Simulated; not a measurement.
A first try at a check of PAW against all-electron LAPW of In₃Sb, space group Pm-3m, using the program, Python API.

The script, `in3sb.py`:
```python
import dft as az
import numpy as np

params = {
    "scf_tol": 1e-08,
    "kgrid": (4, 4, 4),
    "xc": "pbesol",
    "filling": "fixed",
}


def count_gap(report):
    # lowest empty less highest filled band, counting bands; zero where they overlap
    return max(report.get("gap_by_band_count_ev") or 0.0, 0.0)

system = (
    az.Lattice.of([4.836962, 0.0, 0.0], [0.0, 4.836962, 0.0], [0.0, 0.0, 4.836962])
    .atom("In", [0.5, 0.5, 0.0])
    .atom("In", [0.5, 0.0, 0.5])
    .atom("In", [0.0, 0.5, 0.5])
    .atom("Sb", [0.0, 0.0, 0.0])
)

setup = (
    system.calculation()
    .scf(tolerance=params["scf_tol"], lower_state_search="light")
    .kpoints(*params["kgrid"], center="gamma")
    .functional(params["xc"])
    .occupations(params["filling"])
    .stress()
    .forces()
    .band_table()
)
variants = {
    "PAW": setup.pseudopotentials("paw"),
    "LAPW": setup.pseudopotentials("all_electron", lapw=True),
}
rows = []
for label, variant in variants.items():
    data = variant.run(threads=1).report
    levels = np.array(data["eigenvalues_ev"][0]) - data["fermi_energy_ev"]
    print(label, "levels at the first k-point near E_F:", np.round(levels[np.abs(levels) < 5], 3))
    rows.append((label, data["n_electrons"], np.trace(data["stress_gpa"]) / 3, count_gap(data)))
print("     treatment  electrons in bands           P GPa  gap by band count eV")
for row in rows:
    print(f"{str(row[0]):>14s}  {row[1]:18.1f}  {row[2]:14.3f}  {row[3]:20.3f}")
```

`python in3sb.py` gives:
```text
DeckWarning: basis.ecutwfc = 420 eV, auto-derived from the records' recommended cutoffs: set by In (normal level)
DeckWarning: output.stress: scf.convergence.dr2_threshold = 1e-8 eV is looser than the 4e-10 eV advised for a printed stress (1e-10 eV for each atom of the cell: 4). What an SCF threshold leaves in a stress goes as its square root, and in the free energy as [...]
RunWarning: iter 1: σ=0 fill of 27 bands saw a band overlap (occupied 9.6891 eV > unoccupied 6.2709 eV) — on an unconverged iterate often a transient of an unconverged empty band; one that stands at the close is told there (band_overlap_at_count); if the run [...]
RunWarning: a fill by count may have filled part of one level: at k-index 2 the highest filled band, 9.134201 eV, and the lowest empty band, 9.134201 eV, stand 0.000e0 eV apart, within the solve's uncertainty, 1.000e-4 eV. If they are one level, whatever [...]
RunWarning: the bands overlap at the fill by count (27 filled at each k-point of a channel): the highest filled level, 9.732234 eV at k-index 1, stands 3.6168 eV over the lowest empty one, 6.115419 eV at k-index 9, so that a fill of the lowest levels lies [...]
PAW levels at the first k-point near E_F: [-3.102 -3.102 -3.102 -2.74  -2.74   1.92   1.92   1.92   3.487  3.487
  3.487]
LAPW levels at the first k-point near E_F: [-3.103 -3.103 -3.103 -2.74  -2.74   1.921  1.921  1.921  3.485  3.485
  3.485]
     treatment  electrons in bands           P GPa  gap by band count eV
           PAW                54.0          -1.187                 0.000
          LAPW                86.0          -1.182                 0.000
```
(Warnings from the package without file and line, shortened, repeats left out.)

No error stopped it. What is wrong with the input all the same?

The fault: fixed occupations, though the bands overlap at this level of theory. Mended:

```diff
--- before
+++ after
@@ -7,3 +7,4 @@
     "xc": "pbesol",
-    "filling": "fixed",
+    "filling": "fermi_dirac",
+    "smearing_width": 0.05,
 }
@@ -28,3 +29,3 @@
     .functional(params["xc"])
-    .occupations(params["filling"])
+    .occupations(params["filling"], width=params["smearing_width"])
     .stress()
```

After the fix:

```console
$ python in3sb.py
DeckWarning: basis.ecutwfc = 420 eV, auto-derived from the records' recommended cutoffs: set by In (normal level)
DeckWarning: output.stress: scf.convergence.dr2_threshold = 1e-8 eV is looser than the 4e-10 eV advised for a printed stress (1e-10 eV for each atom of the cell: 4). What an SCF threshold leaves in a stress goes as its square root, and in the free energy as the threshold itself, and one threshold admits the most on a [...]
PAW levels at the first k-point near E_F: [-2.999 -2.999 -2.999 -2.56  -2.56   2.072  2.072  2.072  3.635  3.635
  3.635]
LAPW levels at the first k-point near E_F: [-2.999 -2.999 -2.999 -2.56  -2.56   2.072  2.072  2.072  3.634  3.634
  3.634]
     treatment  electrons in bands           P GPa  gap by band count eV
           PAW                54.0          -3.187                 0.000
          LAPW                86.0          -3.180                 0.000
```
(Warnings from the package without file and line, shortened.)

What to keep in mind:
- The settings weren't tested for convergence.
- The computed bands are complete only to about 3.4 eV above the Fermi level.
- The mesh is modest for a metal, so energies can be off by several to tens of meV an atom and pressures by half a GPa or more; differences at equal mesh fare better.
- A gap by band count of zero or less means overlapping bands, a metal.
- The structure comes from a database of computed cells and needn't be a stable or known phase.
- Gaps and levels are Kohn-Sham values on a finite set of k-points, without spin-orbit coupling.
- Pressure is positive in compression; the treatments may keep other shells as core, so totals and counts of electrons can differ.
- It ran for 15 s on 1 thread of Arm Neoverse V2, on a shared host, peak memory 0.52 GiB.

(Lines on the test bed's own set-up are left out of the output.)
